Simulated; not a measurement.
**Si: response to strain**

Si is deformed so: zz strain of +2 %. What stress and forces result, by LAPW, PAW and all-electron datasets made for the crystal?

Method: DFT LDA, scalar-relativistic.

## (1) Starting point

It takes space group Imma (No. 74, orthorhombic). The conventional cell has a = 4.502 Å, b = 4.737 Å, c = 2.550 Å, α = 90.00°, β = 90.00°, γ = 90.00°. Si (site symmetry mm2) has 8 Si at 2.39 to 2.74 Å as nearest neighbours.

As a file:

```cif
data_structure
_symmetry_space_group_name_H-M 'P 1'
_symmetry_Int_Tables_number 1
_cell_length_a 3.5075
_cell_length_b 3.5075
_cell_length_c 3.5075
_cell_angle_alpha 100.152
_cell_angle_beta 95.050
_cell_angle_gamma 137.368
_cell_volume 27.19
loop_
_atom_site_label
_atom_site_type_symbol
_atom_site_fract_x
_atom_site_fract_y
_atom_site_fract_z
_atom_site_occupancy
Si1 Si 0.80700 0.55700 0.25000 1
Si2 Si 0.19300 0.44300 0.75000 1
```

Atoms are numbered in the order of the input: Si1, Si2.

## (2) The deformed structure

Space group Imma before, Imma after.

## (3) Full-potential LAPW

Input file input.yaml:

```yaml
crystal:
  lattice:
    - [-2.251, 2.3685, 1.3005]
    - [2.251, -2.3685, 1.3005]
    - [2.251, 2.3685, -1.3005]
  atoms:
    - { symbol: Si, position: [0.807, 0.557, 0.25] }
    - { symbol: Si, position: [0.193, 0.443, 0.75] }
kpoints:
  mp_grid: { grid: [16, 16, 16] }
  band_path:
    path:
      - [0.0, 0.0, 0.0]
      - [0.5, -0.5, 0.5]
      - [0.4758105458, -0.4758105458, 0.5241894542]
      - [-0.4758105458, 0.4758105458, 0.4758105458]
      - [0.0, 0.0, 0.0]
      - [0.3253726776, 0.3253726776, -0.3253726776]
      - [0.6746273224, -0.3253726776, 0.3253726776]
      - [0.5, -0.5, 0.5]
      - [0.0, 0.0, 0.0]
    npoints: 5
scf:
  occupations: { method: fermi_dirac, width: 0.05 }
hamiltonian:
  xc: lda
  pseudopotentials: { kind: all_electron, lapw: { basis_error: 0.0005 } }
output:
  forces: true
  stress: true
  eigenvalues: true
```

The run is started by

```bash
dft run input.yaml --threads 1 --pin off --max-ram 3072MiB --backend cpu --events-out ev --progress --plain --runs-dir out
```

Output, shortened:

```text
LAPW: plane waves up to 7.823 Å⁻¹, error target 5.0e-4 eV per atom; small_component_spin mean_spin; Si in spheres of 1.193 Å, 12 of its electrons in bands, Dirac shells []
[...]
Pseudopotentials: kind: all_electron
Pseudopotential: Si, LAPW, valence charge 12, Koelling and Harmon's equation, gaussian nucleus
Functional definition: SPW92
[...]
Crystal: 2 atoms, lattice volume = 27.734 Å³
Basis set: ecut = 233.14865266930946 eV, 219 PW (Γ), FFT grids on a1+a2, a2, a3, exchange–correlation at level 2
Bands: 16, of which v1, the nominal top of the filled ones, is band 12 counted from 1 (11 counted from 0)
Symmetry: 8 space group operations
Space group: Imma (ITA 74), of the structure as read, at distance tolerance 3.0e-5 Å
k-points: 621 of 4096
[...]
SCF iter   1: F=—  HF=-15729.923634 eV  |F-HF|=—  |Δ(HF+E_count)|=         —  Δρ=2.51e-2  dr2=9.87e-2  ethr=4.12e-4  ⟨swp⟩=2.9  Hψ=70790  notcnv=0
[...]
the basis was enlarged: its passes take 54.8 KiB over the memory plan, 1 of 1 planned eigensolver slots
[...]
SCF iter   6: F=-15729.894270 eV  HF=-15729.894270 eV  |F-HF|=4.62e-10  |Δ(HF+E_count)|=   2.22e-8  Δρ=1.91e-6  dr2=8.63e-10  ethr=4.42e-10  ⟨swp⟩=2.0  Hψ=26169  notcnv=0
[...]
NSCF: frozen V_eff on 41 k-points
SCF converged after 6 iterations
Free energy (F): -15729.894270 eV
[...]
E sigma→0 (E₀):  -15729.891148 eV
Entropy (-TS):   -0.006244 eV (-3.122 meV/atom)
Fermi energy:    12.570330 eV
[...]
--- Forces (eV/Å), atoms counted from 1 ---
  atom   1  Si     0.00000000     0.00000000     0.03951980
  atom   2  Si     0.00000000     0.00000000    -0.03951980
[...]
--- Stress (GPa, compression-positive) ---
        7.127688       0.000000       0.000000
        0.000000      11.010182       0.000000
        0.000000       0.000000       5.719314
  P = ⅓ Tr σ = 7.9524 GPa (79.524 kbar)
--- Band table (eV; the first three rows and the last of 621) ---
  k-point 0: bands = ["-120.7505", "-120.7449", "-77.6108", "-77.6102", "-77.6090", "-77.5963", "-77.5787", "-77.5549", "-1.9927", "9.8242", "10.2451", "11.1127", "13.8845", "20.3301", "21.7425", "22.0599"]
[...]
```

It took 25 s on 1 thread of Intel Xeon 6975P-C (Granite Rapids), shared host; peak memory 0.74 GiB.

Result: pressure 7.95 GPa; no gap; largest force 0.040 eV/Å.

## (4) PAW on the default files

Input file input.yaml:

```yaml
crystal:
  lattice:
    - [-2.251, 2.3685, 1.3005]
    - [2.251, -2.3685, 1.3005]
    - [2.251, 2.3685, -1.3005]
  atoms:
    - { symbol: Si, position: [0.807, 0.557, 0.25] }
    - { symbol: Si, position: [0.193, 0.443, 0.75] }
kpoints:
  mp_grid: { grid: [16, 16, 16] }
scf:
  occupations: { method: fermi_dirac, width: 0.05 }
hamiltonian:
  xc: lda
  pseudopotentials: { kind: paw }
output:
  forces: true
  stress: true
  eigenvalues: true
  efg: { contact_densities: true }
  write_density: true
  write_potential: true
  elf: true
  volumetric_format: npy
```

The run is started by

```bash
dft run input.yaml --threads 1 --pin off --max-ram 3072MiB --backend cpu --events-out ev --progress --plain --runs-dir out
```

Output, shortened:

```text
[...]
Pseudopotentials: kind: paw
Pseudopotential: Si, paw, valence charge 4, recommended cutoff 420 eV (normal)
Functional definition: SPW92
[...]
Crystal: 2 atoms, lattice volume = 27.734 Å³
Basis set: ecut = 420 eV, 537 PW (Γ)
Bands: 8, of which v1, the nominal top of the filled ones, is band 4 counted from 1 (3 counted from 0)
Symmetry: 8 space group operations
Space group: Imma (ITA 74), of the structure as read, at distance tolerance 3.0e-5 Å
k-points: 621 of 4096
[...]
SCF iter   1: F=—  HF=-1216.828864 eV  |F-HF|=—  |Δ(HF+E_count)|=         —  Δρ=5.34e-3  dr2=7.04e-3  ethr=1.77e-3  ⟨swp⟩=5.1  Hψ=40564  notcnv=0
[...]
SCF iter   6: F=-1216.825406 eV  HF=-1216.825406 eV  |F-HF|=3.18e-12  |Δ(HF+E_count)|=   1.38e-9  Δρ=3.55e-7  dr2=1.36e-11  ethr=5.75e-11  ⟨swp⟩=4.8  Hψ=23835  notcnv=0
[...]
Entropy (-TS):   -0.006249 eV (-3.124 meV/atom)
Fermi energy:    10.780022 eV
[...]
--- Forces (eV/Å), atoms counted from 1 ---
  atom   1  Si     0.00000000     0.00000000     0.03868870
  atom   2  Si     0.00000000     0.00000000    -0.03868870
[...]
--- Stress (GPa, compression-positive) ---
        7.155152       0.000000       0.000000
        0.000000      11.063615       0.000000
        0.000000       0.000000       5.727262
  P = ⅓ Tr σ = 7.9820 GPa (79.820 kbar)
--- PAW observables at the nuclei: V_zz in 10²¹ V/m², potentials from the cell's mean, atoms counted from 1 ---
  atom   1  Si V_zz =    -2.793239   η = 0.4102   by run symmetry: allowed
            electrostatic potential = -1363.500122 V   contact ρ = 12695.440375 e/Å³
  atom   2  Si V_zz =    -2.793239   η = 0.4102   by run symmetry: allowed
            electrostatic potential = -1363.500122 V   contact ρ = 12695.440375 e/Å³
--- Band table (eV; the first three rows and the last of 621) ---
  k-point 0: bands = ["-3.7828", "8.0350", "8.4568", "9.3225", "12.0893", "18.5370", "19.9510", "20.2680"]
[...]
```

It took 5.5 s on 1 thread of Intel Xeon 6975P-C (Granite Rapids), shared host; peak memory 0.45 GiB.

This run gives: pressure 7.98 GPa; no gap; largest force 0.039 eV/Å; Vzz Si1 -2.79 (η = 0.41) (10²¹ V/m²).

The fields are shown in the conventional cell of this run's space group, carried over from its grid by interpolation.

Density in a lattice plane of the grid's cell (edges 4.50 and 2.60 Å, at 0.250 of the third edge), which holds Si.

Values in e/Å³, 6 rows by 12 columns:
```
0.39 0.41 0.41 0.41 0.46 0.28 0.13 0.28 0.46 0.41 0.41 0.41
0.13 0.28 0.46 0.41 0.41 0.41 0.39 0.41 0.41 0.41 0.46 0.28
0.06 0.20 0.40 0.34 0.30 0.32 0.35 0.32 0.30 0.34 0.40 0.20
0.33 0.37 0.34 0.27 0.28 0.34 0.37 0.34 0.28 0.27 0.34 0.37
0.37 0.34 0.28 0.27 0.34 0.37 0.33 0.37 0.34 0.27 0.28 0.34
0.35 0.32 0.30 0.34 0.40 0.20 0.06 0.20 0.40 0.34 0.30 0.32
```
Columns run along the first of these edges and rows up along the second, over one cell in 12 and 6 even steps from the bottom left corner. Atoms in the plane (fractional): Si at (0.00, 0.56), Si at (0.50, 0.94).

ELF in the same plane.

Ten even steps from '0' (0.27) to '9' (0.82):
```
777778897302420379887777
567899999610001699999876
124799999742124799999742
001699999876567899999610
420379887777777778897302
310267765667776656776201
001366544567776544566310
334565434577877543456543
776654345667776654345667
877543456543334565434577
776544566310001366544567
776656776201310267765667
```
Columns run along the first of these edges and rows up along the second, over one cell in 24 and 12 even steps from the bottom left corner. Atoms in the plane (fractional): Si at (0.00, 0.56), Si at (0.50, 0.94).

Both are smooth fields of the valence electrons: close to the nuclei they are not physical.

Outside the cores ELF peaks at 0.90 on the Si–Si line, 1.2 Å from Si.

## (5) Datasets made for this crystal

Edit input.yaml of step 4 so:

```diff
@@ -14,3 +14,3 @@
   xc: lda
-  pseudopotentials: { kind: paw }
+  pseudopotentials: { kind: all_electron, datasets: crystal }
 output:
@@ -20,5 +20 @@
   efg: { contact_densities: true }
-  write_density: true
-  write_potential: true
-  elf: true
-  volumetric_format: npy
```

The run is started by

```bash
dft run input.yaml --threads 1 --pin off --max-ram 3072MiB --backend cpu --events-out ev --progress --plain --runs-dir out
```

Output, shortened:

```text
[...]
band count auto-derived: 10 (N_el = 8.0; filled up to band 4; 8 by the electrons, moments and atoms)
[...]
Pseudopotentials: kind: all_electron
Pseudopotential: Si, paw, valence charge 4, recommended cutoff 200 eV (normal), Koelling and Harmon's equation, gaussian nucleus
Functional definition: SPW92
[...]
Crystal: 2 atoms, lattice volume = 27.734 Å³
Basis set: ecut = 200 eV, 167 PW (Γ)
Bands: 10, of which v1, the nominal top of the filled ones, is band 4 counted from 1 (3 counted from 0)
Symmetry: 8 space group operations
Space group: Imma (ITA 74), of the structure as read, at distance tolerance 3.0e-5 Å
k-points: 621 of 4096
[...]
SCF iter   1: F=—  HF=-15729.865320 eV  |F-HF|=—  |Δ(HF+E_count)|=         —  Δρ=2.87e-2  dr2=1.29e-1  ethr=1.48e-3  ⟨swp⟩=3.5  Hψ=42532  notcnv=0
[...]
--- Forces (eV/Å), atoms counted from 1 ---
  atom   1  Si     0.00000000     0.00000000     0.03941602
  atom   2  Si     0.00000000     0.00000000    -0.03941602
[...]
--- Stress (GPa, compression-positive) ---
        7.124851       0.000000       0.000000
        0.000000      11.005901       0.000000
        0.000000       0.000000       5.716917
  P = ⅓ Tr σ = 7.9492 GPa (79.492 kbar)
--- PAW observables at the nuclei: V_zz in 10²¹ V/m², potentials from the cell's mean, atoms counted from 1 ---
  atom   1  Si V_zz =    -2.770294   η = 0.4071   by run symmetry: allowed
            electrostatic potential = -1360.264233 V   contact ρ = 12704.250293 e/Å³
  atom   2  Si V_zz =    -2.770294   η = 0.4071   by run symmetry: allowed
            electrostatic potential = -1360.264233 V   contact ρ = 12704.250293 e/Å³
--- Band table (eV; the first three rows and the last of 621) ---
  k-point 0: bands = ["-1.9927", "9.8242", "10.2450", "11.1127", "13.8845", "20.3302", "21.7423", "22.0600"]
[...]
```

Wall time 10 s (1 thread of Intel Xeon 6975P-C (Granite Rapids), shared host); peak memory 0.51 GiB.

This run gives: pressure 7.95 GPa; no gap; largest force 0.039 eV/Å; Vzz Si1 -2.77 (η = 0.41) (10²¹ V/m²).

## (6) Side by side

Stress (GPa, compression positive):

| method | xx | yy | zz | yz | xz | xy |
| --- | --- | --- | --- | --- | --- | --- |
| LAPW | 7.13 | 11.01 | 5.72 | 0.00 | 0.00 | 0.00 |
| PAW | 7.16 | 11.06 | 5.73 | 0.00 | 0.00 | 0.00 |
| crystal datasets | 7.12 | 11.01 | 5.72 | 0.00 | 0.00 | 0.00 |

Forces (eV/Å):

```csv
atom,LAPW x,LAPW y,LAPW z,PAW x,PAW y,PAW z,crystal datasets x,crystal datasets y,crystal datasets z
Si1,0.000,0.000,0.040,0.000,0.000,0.039,0.000,0.000,0.039
Si2,0.000,0.000,-0.040,0.000,0.000,-0.039,0.000,0.000,-0.039
```

```
          method  pressure (GPa)  largest force (eV/Å)  Vzz Si1 (10²¹ V/m²)  SCF cycles, all passes
            LAPW            7.95                 0.040                    –                       6
             PAW            7.98                 0.039                -2.79                       6
crystal datasets            7.95                 0.039                -2.77                       6
```

## (7) Results

| quantity | value |
| --- | --- |
| pressure | LAPW 7.95, PAW 7.98, crystal datasets 7.95 GPa |
| largest shear or deviatoric stress (LAPW) | 3.06 GPa |

In words: The largest part of the stress beyond the pressure is 3.06 GPa in size, in the yy component; the atoms are carried along and not relaxed. No run of the undeformed cell stands beside it, so the pressure holds what the given cell had before the change. PAW: stress within 0.05 GPa of LAPW, forces within 1 meV/Å. Crystal datasets: stress within 0.01 GPa of LAPW, forces within 1 meV/Å.
